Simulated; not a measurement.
# NiPt: a trial structure relaxed, part 3 of 3

Where does NiPt go from the start given, structure listed in a database for this formula (R-3m, No. 166)?

DFT r2SCAN, scalar-relativistic, plane waves, PAW. Earlier steps stand in the parts before.

## 4. Variant: hubbard.sites [{species: Ni, l: d, u_eff: 6.0}], hubbard.double_counting fll

input.yaml

```yaml
crystal:
  lattice:
    - [1.3507161822, 0.7798363514, 4.2355089838]
    - [-1.3507161822, 0.7798363514, 4.2355089838]
    - [0.0, -1.5596727028, 4.2355089838]
  atoms:
    - { symbol: Ni, position: [0.0, 0.0, 0.0], spin: 1.11 }
    - { symbol: Pt, position: [0.5, 0.5, 0.5], spin: 0.19 }
basis:
  ecutwfc: 500
kpoints:
  mp_grid: { grid: [24, 24, 24] }
hamiltonian:
  xc: r2scan
  hubbard: { sites: [{ species: Ni, l: d, u_eff: 6.0 }], double_counting: fll }
scf:
  occupations: { method: gaussian, width: 0.1 }
output:
  forces: true
  eigenvalues: true
  stress: true
magnetization:
  spin_polarized: true
```

Run with:

```
$ dft run input.yaml --threads 4 --pin off --max-ram 8192MiB --backend cpu --events-out ev --progress --plain --runs-dir out
```

The log of the run:

```text
Warning: RAYON_NUM_THREADS=4 ignored (pool sized by the plan → 4); use --threads N
basis.fft_grid_basis auto: the FFT boxes are laid along the combinations [[1, 0, -1], [0, 1, -1], [0, 0, 1]] of the cell's own vectors, 2.701, 2.701 and 4.514 Å long. The dense box has 20×20×36 points. Along the cell's own vectors, as sized, it would have 36×36×36, 3.24 times as many. Of the 12 symmetry operations that the crystal satisfies within crystal.symmetry.tolerance (time reversal apart; of a slab, those that keep its plane) the dense box along the cell's own vectors carries 12, and the one as laid loses 8 of those. basis.fft_grid_basis: typed keeps the cell's own vectors: state it where this run's energies or levels are differenced outside the engine with another run's, or held beside a run that keeps those vectors.
Ni: projections on atomic orbitals take those of the free atom [Ne] 3s2 3p6 3d8 4s2, of charge +0.00 (hamiltonian.pseudopotentials.projection_atoms); the dataset's partial waves leave at most 1.6e-6 of an orbital's norm unspanned inside its sphere
Pt: projections on atomic orbitals take those of the free atom [Kr 4d10 4f14] 5s2 5p6 5d9 6s1, of charge +0.00 (hamiltonian.pseudopotentials.projection_atoms); the dataset's partial waves leave at most 9.1e-5 of an orbital's norm unspanned inside its sphere
Engine: dft, aarch64-unknown-linux-gnu
Pseudopotentials: kind: paw
Pseudopotential: Ni, paw, valence charge 18, recommended cutoff 500 eV (meta_gga), Ni.paw
Pseudopotential: Pt, paw, valence charge 18, recommended cutoff 500 eV (meta_gga), Pt.paw
Functional definition: r2SCAN
  parameter k0 = 0.174
  parameter k1 = 0.065
  parameter a1 = 4.9479
  exchange = r2scan_x(k0 = k0, k1 = k1, a1 = a1)
  correlation = r2scan_c
Crystal: 2 atoms, lattice volume = 26.769 Å³
Basis set: ecut = 500 eV, 675 PW (Γ), FFT grids on a1−a3, a2−a3, a3, exchange–correlation on 80×80×144 points (64 copies of the dense FFT grid, shifted against one another)
Bands: 23, of which v1, the nominal top of the filled ones, is band 18 counted from 1 (17 counted from 0)
Symmetry: 12 space group operations
Space group: R-3m (ITA 166), of the structure as read, at distance tolerance 3.0e-5 Å
Magnetic group: BNS 166.97 (UNI 1327), of the structure as read, at distance tolerance 3.0e-5 Å
k-points: 1313 of 13824
Non-local potential: Ni, projectors of the file, l = 0: 3, l = 1: 2, l = 2: 3, l = 3: 1
Non-local potential: Pt, projectors of the file, l = 0: 3, l = 1: 2, l = 2: 2, l = 3: 1
PAW form: soft (Blöchl's): semilocal exchange-correlation on the pseudo side does not see the compensation charge
PAW frozen core: Ni, regenerated for the run's functional (the file was generated under x = pbe(κ = 0.804, μ = 0.2195149727645171), c = pbe(β = 0.06672455060314922))
PAW frozen core: Pt, regenerated for the run's functional (the file was generated under x = pbe(κ = 0.804, μ = 0.2195149727645171), c = pbe(β = 0.06672455060314922))
PAW one-centre angular grid: Ni, 590 points (default); XC on 160 Gauss nodes
PAW one-centre angular grid: Pt, 590 points (default); XC on 160 Gauss nodes
Initial density: superposition of atomic densities (chi_scale 0.1, normalization cell)
Starting moments: Σ|m| = 1.3 μB on 2 of 2 sites
Initial wavefunctions: pseudopotential atomic-orbital guess
Functional: x = r2scan, c = r2scan; τ floored in thin density (d = 2e-4 eV/Å³)
SCF iter   1: F=—  HF=-18383.221780 eV  |F-HF|=—  |Δ(HF+E_count)|=         —  Δρ=2.41e-1 (↑1.03e-1 ↓2.41e-1)  dr2=3.54e1  dr2_τ=2.06e-1  dr2_m=1.60e0  M=0.324 μB ∫|m|=0.396 μB  β_m=0.30  ethr=3.10e-3  ⟨swp⟩=5.2  Hψ=231056  notcnv=0
preconditioner: auto → Kerker (q_TF=auto, 2.866 Å⁻¹)  [metal: Δε(μ)=0.000 eV  Ē_g=11.994 eV  σ=0.100 eV  W_gap=0.00  n_scr=14 (ndim 8)  ℏωp=32.1 eV  f_vac=0.000  D(μ)=2.26/eV (n_scr^D=28)]
spin=Collinear: Kerker preconditioning applied to the charge; magnetization (m = ρ↑ − ρ↓) channel mixes plain (no charge-response kernel on spin).
SCF iter   2: F=—  HF=-18379.859554 eV  |F-HF|=—  |Δ(HF+E_count)|=    3.36e0  Δρ=4.72e-2 (↑3.32e-2 ↓4.72e-2)  dr2=2.87e0  dr2_τ=7.65e-2  dr2_m=9.55e-2  M=0.739 μB ∫|m|=0.821 μB  β_m=0.30  ethr=3.10e-3  ⟨swp⟩=3.4  Hψ=152146  notcnv=0  defer=1763  κ⁻¹=1.0e0(r=1)
SCF iter   3: F=—  HF=-18379.499643 eV  |F-HF|=—  |Δ(HF+E_count)|=   3.60e-1  Δρ=2.97e-2 (↑1.57e-2 ↓2.97e-2)  dr2=1.02e0  dr2_τ=7.60e-3  dr2_m=2.85e-2  M=0.790 μB ∫|m|=0.885 μB  β_m=0.30  ethr=3.10e-3  ⟨swp⟩=2.7  Hψ=101797  notcnv=0  defer=1536  κ⁻¹=1.7e-2(r=2)
SCF iter   4: F=—  HF=-18379.472936 eV  |F-HF|=—  |Δ(HF+E_count)|=   2.67e-2  Δρ=3.86e-2 (↑1.34e-2 ↓3.86e-2)  dr2=2.44e-1  dr2_τ=1.39e-2  dr2_m=8.99e-2  M=0.996 μB ∫|m|=1.099 μB  β_m=1.00  ethr=2.83e-3  ⟨swp⟩=2.4  Hψ=80384  notcnv=0  defer=1504  κ⁻¹=8.6e-4(r=3)
SCF iter   5: F=—  HF=-18379.622190 eV  |F-HF|=—  |Δ(HF+E_count)|=   1.49e-1  Δρ=1.88e-2 (↑8.82e-3 ↓1.88e-2)  dr2=2.27e-1  dr2_τ=2.71e-3  dr2_m=6.87e-3  M=0.950 μB ∫|m|=1.107 μB  β_m=0.30  ethr=6.78e-4  ⟨swp⟩=2.9  Hψ=137308  notcnv=0  defer=1473  κ⁻¹=2.3e-4(r=4)
SCF iter   6: F=—  HF=-18379.769934 eV  |F-HF|=—  |Δ(HF+E_count)|=   1.48e-1  Δρ=3.86e-2 (↑5.35e-3 ↓3.86e-2)  dr2=3.64e-1  dr2_τ=4.85e-3  dr2_m=9.86e-2  M=1.100 μB ∫|m|=1.271 μB  β_m=0.30  ethr=6.30e-4  ⟨swp⟩=2.1  Hψ=79976  notcnv=0  defer=1442  κ⁻¹=1.0e-5(r=5)
SCF iter   7: F=—  HF=-18379.954397 eV  |F-HF|=—  |Δ(HF+E_count)|=   1.84e-1  Δρ=4.77e-2 (↑6.27e-3 ↓4.77e-2)  dr2=5.50e-1  dr2_τ=1.73e-3  dr2_m=1.52e-1  M=1.170 μB ∫|m|=1.362 μB  β_m=0.30  ethr=6.30e-4  ⟨swp⟩=1.9  Hψ=80877  notcnv=0  defer=1480  κ⁻¹=5.8e-6(r=6)
SCF iter   8: F=—  HF=-18380.234337 eV  |F-HF|=—  |Δ(HF+E_count)|=   2.80e-1  Δρ=6.79e-2 (↑1.23e-2 ↓6.79e-2)  dr2=1.65e0  dr2_τ=4.50e-3  dr2_m=2.12e-1  M=1.232 μB ∫|m|=1.455 μB  β_m=0.30  ethr=6.30e-4  ⟨swp⟩=2.0  Hψ=73385  notcnv=0  defer=1478  κ⁻¹=4.4e-6(r=7)
SCF iter   9: F=—  HF=-18380.326221 eV  |F-HF|=—  |Δ(HF+E_count)|=   9.19e-2  Δρ=5.79e-2 (↑9.43e-3 ↓5.79e-2)  dr2=1.18e0  dr2_τ=3.14e-3  dr2_m=1.61e-1  M=1.244 μB ∫|m|=1.494 μB  β_m=0.30  ethr=6.30e-4  ⟨swp⟩=2.0  Hψ=81619  notcnv=0  defer=1964  κ⁻¹=1.9e-6(r=8)
SCF iter  10: F=—  HF=-18380.381798 eV  |F-HF|=—  |Δ(HF+E_count)|=   5.56e-2  Δρ=4.90e-2 (↑7.69e-3 ↓4.90e-2)  dr2=8.50e-1  dr2_τ=2.23e-3  dr2_m=1.16e-1  M=1.250 μB ∫|m|=1.522 μB  β_m=0.30  ethr=6.30e-4  ⟨swp⟩=2.0  Hψ=78197  notcnv=0  defer=2082  κ⁻¹=4.3e-7(r=8)
SCF iter  11: F=—  HF=-18380.479963 eV  |F-HF|=—  |Δ(HF+E_count)|=   9.82e-2  Δρ=5.42e-2 (↑1.29e-2 ↓5.42e-2)  dr2=1.25e0  dr2_τ=2.61e-3  dr2_m=1.15e-1  M=1.302 μB ∫|m|=1.578 μB  β_m=0.30  ethr=6.30e-4  ⟨swp⟩=1.4  Hψ=72138  notcnv=0  defer=2096  κ⁻¹=9.6e-7(r=8)
SCF iter  12: F=—  HF=-18380.652719 eV  |F-HF|=—  |Δ(HF+E_count)|=   1.73e-1  Δρ=7.23e-2 (↑2.37e-2 ↓7.23e-2)  dr2=2.68e0  dr2_τ=5.69e-3  dr2_m=1.61e-1  M=1.416 μB ∫|m|=1.658 μB  β_m=0.30  ethr=6.30e-4  ⟨swp⟩=2.0  Hψ=68534  notcnv=0  defer=2095  κ⁻¹=4.2e-7(r=8)
SCF iter  13: F=—  HF=-18380.724630 eV  |F-HF|=—  |Δ(HF+E_count)|=   7.19e-2  Δρ=7.58e-2 (↑2.77e-2 ↓7.58e-2)  dr2=3.16e0  dr2_τ=5.90e-3  dr2_m=1.57e-1  M=1.479 μB ∫|m|=1.707 μB  β_m=0.30  ethr=6.30e-4  ⟨swp⟩=1.5  Hψ=72643  notcnv=0  defer=2059  κ⁻¹=9.9e-7(r=8)
SCF iter  14: F=—  HF=-18380.678022 eV  |F-HF|=—  |Δ(HF+E_count)|=   4.66e-2  Δρ=6.75e-2 (↑2.65e-2 ↓6.75e-2)  dr2=2.66e0  dr2_τ=4.85e-3  dr2_m=1.15e-1  M=1.512 μB ∫|m|=1.737 μB  β_m=0.30  ethr=6.30e-4  ⟨swp⟩=2.0  Hψ=77154  notcnv=0  defer=1996  κ⁻¹=1.8e-6(r=8)
SCF iter  15: F=—  HF=-18381.263080 eV  |F-HF|=—  |Δ(HF+E_count)|=   5.85e-1  Δρ=1.02e-1 (↑5.16e-2 ↓1.02e-1)  dr2=7.09e0  dr2_τ=1.48e-2  dr2_m=1.80e-1  M=1.703 μB ∫|m|=1.840 μB  β_m=0.30  ethr=6.30e-4  ⟨swp⟩=2.4  Hψ=95363  notcnv=0  defer=1968  κ⁻¹=1.1e-6(r=8)
SCF iter  16: F=—  HF=-18380.560711 eV  |F-HF|=—  |Δ(HF+E_count)|=   7.02e-1  Δρ=5.16e-2 (↑2.41e-2 ↓5.16e-2)  dr2=1.77e0  dr2_τ=9.17e-3  dr2_m=5.18e-2  M=1.582 μB ∫|m|=1.790 μB  β_m=1.20  ethr=6.30e-4  ⟨swp⟩=3.0  Hψ=112701  notcnv=0  defer=1918
Mixer restart at iter 16: flushing history
spin-set hold released at iteration 16 (site moments' squared step at or under half its running peak, from the soft ceiling on): the magnetisation degrees of freedom join the quasi-Newton model from the next iteration; the mixer history was flushed
SCF iter  17: F=—  HF=-18380.352480 eV  |F-HF|=—  |Δ(HF+E_count)|=   2.08e-1  Δρ=1.78e-2 (↑1.78e-2 ↓6.44e-3)  dr2=1.64e-1  dr2_τ=4.29e-3  dr2_m=2.43e-2  M=1.465 μB ∫|m|=1.725 μB  β_m=1.20  ethr=6.30e-4  ⟨swp⟩=2.8  Hψ=137054  notcnv=0  defer=1915  κ⁻¹=1.0e0(r=1)
SCF iter  18: F=—  HF=-18380.390180 eV  |F-HF|=—  |Δ(HF+E_count)|=   3.77e-2  Δρ=5.91e-3 (↑5.61e-3 ↓5.91e-3)  dr2=1.83e-2  dr2_τ=5.11e-4  dr2_m=5.06e-4  M=1.351 μB ∫|m|=1.688 μB  β_m=1.20  ethr=4.55e-4  ⟨swp⟩=2.0  Hψ=107489  notcnv=0  defer=1921  κ⁻¹=6.3e-2(r=2)
SCF iter  19: F=—  HF=-18380.399149 eV  |F-HF|=—  |Δ(HF+E_count)|=   8.97e-3  Δρ=4.91e-3 (↑3.99e-3 ↓4.91e-3)  dr2=9.98e-3  dr2_τ=1.31e-4  dr2_m=9.62e-4  M=1.316 μB ∫|m|=1.680 μB  β_m=1.20  ethr=5.09e-5  ⟨swp⟩=2.0  Hψ=96126  notcnv=0  defer=1928  κ⁻¹=2.3e-3(r=3)
SCF iter  20: F=—  HF=-18380.417402 eV  |F-HF|=—  |Δ(HF+E_count)|=   1.83e-2  Δρ=3.99e-3 (↑1.42e-3 ↓3.99e-3)  dr2=7.24e-3  dr2_τ=3.60e-5  dr2_m=6.20e-4  M=1.254 μB ∫|m|=1.647 μB  β_m=1.20  ethr=2.77e-5  ⟨swp⟩=2.0  Hψ=117586  notcnv=0  defer=1935  κ⁻¹=6.5e-4(r=4)
SCF iter  21: F=—  HF=-18380.426224 eV  |F-HF|=—  |Δ(HF+E_count)|=   8.82e-3  Δρ=4.31e-3 (↑9.45e-4 ↓4.31e-3)  dr2=7.43e-3  dr2_τ=3.75e-5  dr2_m=8.79e-4  M=1.242 μB ∫|m|=1.627 μB  β_m=1.20  ethr=2.01e-5  ⟨swp⟩=1.5  Hψ=82040  notcnv=0  defer=1935  κ⁻¹=1.2e-4(r=5)
SCF iter  22: F=—  HF=-18380.428943 eV  |F-HF|=—  |Δ(HF+E_count)|=   2.72e-3  Δρ=1.88e-3 (↑5.27e-4 ↓1.88e-3)  dr2=1.60e-3  dr2_τ=9.85e-6  dr2_m=1.66e-4  M=1.239 μB ∫|m|=1.621 μB  β_m=1.20  ethr=2.01e-5  ⟨swp⟩=1.4  Hψ=66324  notcnv=0  defer=1935  κ⁻¹=7.4e-5(r=6)
SCF iter  23: F=—  HF=-18380.432482 eV  |F-HF|=—  |Δ(HF+E_count)|=   3.54e-3  Δρ=1.99e-3 (↑1.03e-3 ↓1.99e-3)  dr2=1.69e-3  dr2_τ=6.15e-6  dr2_m=6.86e-5  M=1.226 μB ∫|m|=1.607 μB  β_m=1.20  ethr=4.44e-6  ⟨swp⟩=2.0  Hψ=116844  notcnv=0  defer=1943  κ⁻¹=1.9e-5(r=7)
SCF iter  24: F=—  HF=-18380.432695 eV  |F-HF|=—  |Δ(HF+E_count)|=   2.13e-4  Δρ=1.24e-3 (↑7.10e-4 ↓1.24e-3)  dr2=6.27e-4  dr2_τ=2.35e-6  dr2_m=1.99e-5  M=1.224 μB ∫|m|=1.605 μB  β_m=1.20  ethr=4.44e-6  ⟨swp⟩=1.0  Hψ=76771  notcnv=0  defer=2066  κ⁻¹=8.2e-6(r=8)
SCF iter  25: F=—  HF=-18380.432797 eV  |F-HF|=—  |Δ(HF+E_count)|=   1.02e-4  Δρ=4.01e-4 (↑2.68e-4 ↓4.01e-4)  dr2=6.02e-5  dr2_τ=3.45e-7  dr2_m=1.72e-6  M=1.224 μB ∫|m|=1.605 μB  β_m=1.20  ethr=1.74e-6  ⟨swp⟩=1.4  Hψ=61790  notcnv=0  defer=2066  κ⁻¹=2.6e-5(r=8)
SCF iter  26: F=—  HF=-18380.432786 eV  |F-HF|=—  |Δ(HF+E_count)|=   1.15e-5  Δρ=1.44e-4 (↑7.15e-5 ↓1.44e-4)  dr2=9.69e-6  dr2_τ=1.00e-7  dr2_m=7.02e-7  M=1.224 μB ∫|m|=1.606 μB  β_m=1.20  ethr=1.67e-7  ⟨swp⟩=2.4  Hψ=94544  notcnv=0  defer=2066  κ⁻¹=8.7e-5(r=8)
SCF iter  27: F=—  HF=-18380.432793 eV  |F-HF|=—  |Δ(HF+E_count)|=   7.50e-6  Δρ=9.14e-5 (↑7.01e-5 ↓9.14e-5)  dr2=2.58e-6  dr2_τ=1.67e-8  dr2_m=5.62e-8  M=1.223 μB ∫|m|=1.605 μB  β_m=1.20  ethr=2.69e-8  ⟨swp⟩=2.0  Hψ=83110  notcnv=0  defer=2066  κ⁻¹=1.7e-5(r=8)
SCF iter  28: F=—  HF=-18380.432800 eV  |F-HF|=—  |Δ(HF+E_count)|=   6.29e-6  Δρ=4.65e-5 (↑3.69e-5 ↓4.65e-5)  dr2=5.41e-7  dr2_τ=6.32e-9  dr2_m=2.31e-8  M=1.223 μB ∫|m|=1.605 μB  β_m=1.20  ethr=7.18e-9  ⟨swp⟩=2.0  Hψ=93800  notcnv=0  defer=2066  κ⁻¹=1.0e-5(r=8)
SCF iter  29: F=—  HF=-18380.432801 eV  |F-HF|=—  |Δ(HF+E_count)|=   1.39e-6  Δρ=2.84e-5 (↑2.03e-5 ↓2.84e-5)  dr2=2.14e-7  dr2_τ=2.26e-9  dr2_m=1.47e-8  M=1.223 μB ∫|m|=1.605 μB  β_m=1.20  ethr=1.50e-9  ⟨swp⟩=2.0  Hψ=105791  notcnv=0  defer=2066  κ⁻¹=1.8e-6(r=8)
SCF iter  30: F=—  HF=-18380.432802 eV  |F-HF|=—  |Δ(HF+E_count)|=   6.81e-7  Δρ=1.59e-5 (↑1.09e-5 ↓1.59e-5)  dr2=3.98e-8  dr2_τ=1.01e-9  dr2_m=3.01e-9  M=1.223 μB ∫|m|=1.605 μB  β_m=1.20  ethr=2.78e-10  ⟨swp⟩=6.7  Hψ=286350  notcnv=0  κ⁻¹=1.6e-6(r=8)
SCF iter  31: F=-18380.432802 eV  HF=-18380.432802 eV  |F-HF|=8.62e-8  |Δ(HF+E_count)|=   2.79e-7  Δρ=1.15e-5 (↑8.50e-6 ↓1.15e-5)  dr2=2.97e-8  dr2_τ=3.72e-10  dr2_m=1.09e-9  M=1.223 μB ∫|m|=1.605 μB  ethr=1.10e-10  ⟨swp⟩=5.3  Hψ=251663  notcnv=0
SCF 1 converged in 31 iterations: F = -18380.432802 eV  dr2 = 2.97e-8
Symmetry: 4 space group operations
k-points: 3614 of 13824
Initial density: read from a saved state, or passed on in memory by an earlier SCF of this step, an earlier step, the calling program or the single point that the run made first
Starting moments: Σ|m| = 1.3 μB on 2 of 2 sites; this step starts from the density that it was given
Initial wavefunctions: those read from a saved state, or passed on in memory by an earlier step or the calling program
iter 1 solved again at ethr=8.26e-11 eV; its pass at ethr=2.78e-6 eV (dr2=2.97e-8 eV) is discarded
SCF iter   1: F=-18380.432802 eV  HF=-18380.432802 eV  |F-HF|=8.62e-8  |Δ(HF+E_count)|=         —  Δρ=1.15e-5 (↑8.50e-6 ↓1.15e-5)  dr2=2.97e-8  dr2_τ=3.73e-10  dr2_m=1.10e-9  M=1.223 μB ∫|m|=1.605 μB  ethr=8.26e-11  ⟨swp⟩=1.0  Hψ=849444  notcnv=0
preconditioner: auto → Kerker (q_TF=auto, 2.866 Å⁻¹)  [metal: Δε(μ)=0.001 eV  Ē_g=12.183 eV  σ=0.100 eV  W_gap=0.00  n_scr=14 (ndim 8)  ℏωp=32.1 eV  f_vac=0.000  D(μ)=0.86/eV (n_scr^D=2)]
spin=Collinear: Kerker preconditioning applied to the charge; magnetization (m = ρ↑ − ρ↓) channel mixes plain (no charge-response kernel on spin).
SCF iter   2: F=-18380.432802 eV  HF=-18380.432802 eV  |F-HF|=1.52e-7  |Δ(HF+E_count)|=   1.32e-7  Δρ=1.45e-5 (↑7.87e-6 ↓1.45e-5)  dr2=1.60e-7  dr2_τ=1.54e-9  dr2_m=6.79e-9  M=1.223 μB ∫|m|=1.605 μB  β_m=1.20  ethr=8.26e-11  ⟨swp⟩=5.1  Hψ=550956  notcnv=0
SCF iter   3: F=-18380.432802 eV  HF=-18380.432802 eV  |F-HF|=1.82e-11  |Δ(HF+E_count)|=   2.34e-8  Δρ=5.23e-6 (↑4.50e-6 ↓5.23e-6)  dr2=2.09e-8  dr2_τ=3.63e-10  dr2_m=1.99e-9  M=1.223 μB ∫|m|=1.605 μB  ethr=8.26e-11  ⟨swp⟩=1.3  Hψ=531743  notcnv=0
SCF 2 converged in 3 iterations: F = -18380.432802 eV  dr2 = 2.09e-8
this state was not tested for a lower state beside it, because the mixer in use, unlike msr1, does not test its closes by its own steps (another_mixer; see scf.mixing.algorithm and scf.lower_state_search)
SCF converged after 31 iterations
Magnetization: 1.2231 μB (18.6115 up, 17.3885 down)
Absolute magnetization: 1.6062 μB (∫|ρ↑−ρ↓|, with the PAW one-centre terms)
Spin contamination: 0.1906 ħ² per cell (⟨S²⟩ above its minimum at these occupations)
Per-site moments (μB) at R_I (Å): [(1.2870541245498266, 1.0849191528973854), (0.0833892755189831, 1.0849191528973854)]
Free energy (F): -18380.432802 eV
Harris-Foulkes:  -18380.432802 eV  (|F-HF|=8.62e-8)
Internal energy: -18380.428516 eV  (E = F + TS)
E sigma→0 (E₀):  -18380.430659 eV
Entropy (-TS):   -0.004286 eV (-2.143 meV/atom)
Fermi energy:    20.586954 eV
--- Per-component energies (eV) ---
  E_band       = -489.284284
  E_kinetic    = 918.399918
  E_local      = -5087.336905  (includes V_loc(G=0)·N_el)
  E_nonlocal   = 846.581642
  E_hartree    = 2070.781865
  E_xc         = -328.771470
  E_vxc        = -454.007511  (∫ρ·V_xc dr)
  E_hubbard    = 1.586475  (on-site DFT+U / exact-exchange correction)
  E_vhub       = -22.592254  (the Hubbard potential's part of the band-sum identity)
  E_paw        = -11126.857804  (= ΣΔE_a)
  E_vpaw       = -861.936547  (= ΣTr[D̂ρ^β])
  E_aug_tail   = 0.000383  (compensation charges beyond the density's cutoff)
  E_vtau       = 30.035865  (kinetic-family band-sum trace: ∫τ·v_τ [+ j·A + Jᵃ·Aᵃ] dr)
  E_ewald      = -5674.281057
  E_core_change = -0.531563  (= ΣΔE_core)
  E_smearing   = -0.004286  (= −TS)
  E_closure    = 0.000000  (closes the sum)
  Σ components = -18380.432802   (vs F -18380.432802, Δ=0.00e0)
--- Forces (eV/Å), atoms counted from 1 ---
  atom   1  Ni     0.00000000     0.00000000    -0.00000000
  atom   2  Pt    -0.00000000     0.00000000     0.00000000
  max |Σ_I F_I| component: 7.60e-29 eV/Å
--- Stress (GPa, compression-positive) ---
        6.395142       0.000000       0.000000
        0.000000       6.395142      -0.000000
        0.000000      -0.000000      10.518608
  P = ⅓ Tr σ = 7.7696 GPa (77.696 kbar)
--- Band table (eV; the first three rows and the last of 2626) ---
  k-point 0 ↑: bands = ["-87.8289", "-80.1214", "-46.7359", "-46.6995", "-46.6995", "-33.6918", "-33.5380", "-33.5380", "10.3479", "13.0243", "13.9144", "13.9144", "14.8404", "14.8404", "15.4881", "17.0628", "17.0628", "19.4966", "19.4966", "20.4542", "26.7140", "36.5396", "39.6321"]
  k-point 1 ↑: bands = ["-87.8288", "-80.1207", "-46.7357", "-46.7006", "-46.6997", "-33.6908", "-33.5470", "-33.5402", "10.4162", "13.0620", "13.9004", "13.9242", "14.8162", "14.8532", "15.5078", "17.0189", "17.1087", "19.1063", "19.4767", "20.8914", "26.7319", "36.6418", "39.5572"]
  k-point 2 ↑: bands = ["-87.8284", "-80.1187", "-46.7353", "-46.7038", "-46.7006", "-33.6878", "-33.5736", "-33.5466", "10.6177", "13.1711", "13.8605", "13.9524", "14.7474", "14.8905", "15.5642", "16.8975", "17.2467", "18.5024", "19.4183", "21.6296", "26.7927", "36.8804", "38.7588"]
  k-point 1312 ↓: bands = ["-85.4529", "-80.0391", "-44.4400", "-44.4235", "-44.4235", "-33.5377", "-33.4574", "-33.4574", "11.6039", "13.3484", "15.4208", "15.6787", "15.6787", "16.2634", "16.8189", "16.8189", "19.2233", "19.2233", "21.7853", "21.7853", "33.6641", "37.1008", "37.3347"]
Occupation matrices written to <dir>
```

Run time: 4 min. Hardware: 4 threads of Arm Neoverse V1, shared host; peak memory 4.9 GiB.

```csv
run,ending,energy change,pressure (GPa),gap (eV),abs. moment (μB),force (eV/Å),cycles,time
step 3,converged,0,0.0,0.00,1.35,0.00,-,7.3 min
variant,converged,+936.9 meV/atom (U changed: no physical gain or loss),7.8,0.00,1.61,0.00,31,4 min
```

Changing the Hubbard U moves the energy by +936.9 meV/atom, and the pressure goes from 0.0 to 7.8 GPa and the absolute moment goes from 1.35 to 1.61 μB. The U term adds an energy of its own, so the shift says nothing about which run is better. U shifts the shell's levels, filled ones down and empty ones up and enlarges the moments.

## 5. Results

This closing draws on all 3 parts. Changes of volume or cell count from the first structure of part 1.

Formation energies count from the elements, computed with the same settings in runs not shown here.

```
                          quantity                                                                        value
               cell (conventional)  a = 2.701 Å, b = 2.701 Å, c = 12.707 Å, α = 90.00°, β = 90.00°, γ = 120.00°
                       space group                                                               R-3m (No. 166)
                            volume                                                                13.38 Å³/atom
                   gap on the mesh                                                                 none (metal)
formation energy from the elements                                                               -0.111 eV/atom
                    largest moment                                                                      1.01 μB
```

In words: The space group stayed R-3m, and from the first guess the volume went from 13.42 to 13.38 Å³/atom. With -0.11 eV/atom it lies under the elements, which doesn't yet make it stable against other compounds of them. The magnetic state reached may not be the lowest one. Spin-orbit coupling is left out for Pt.
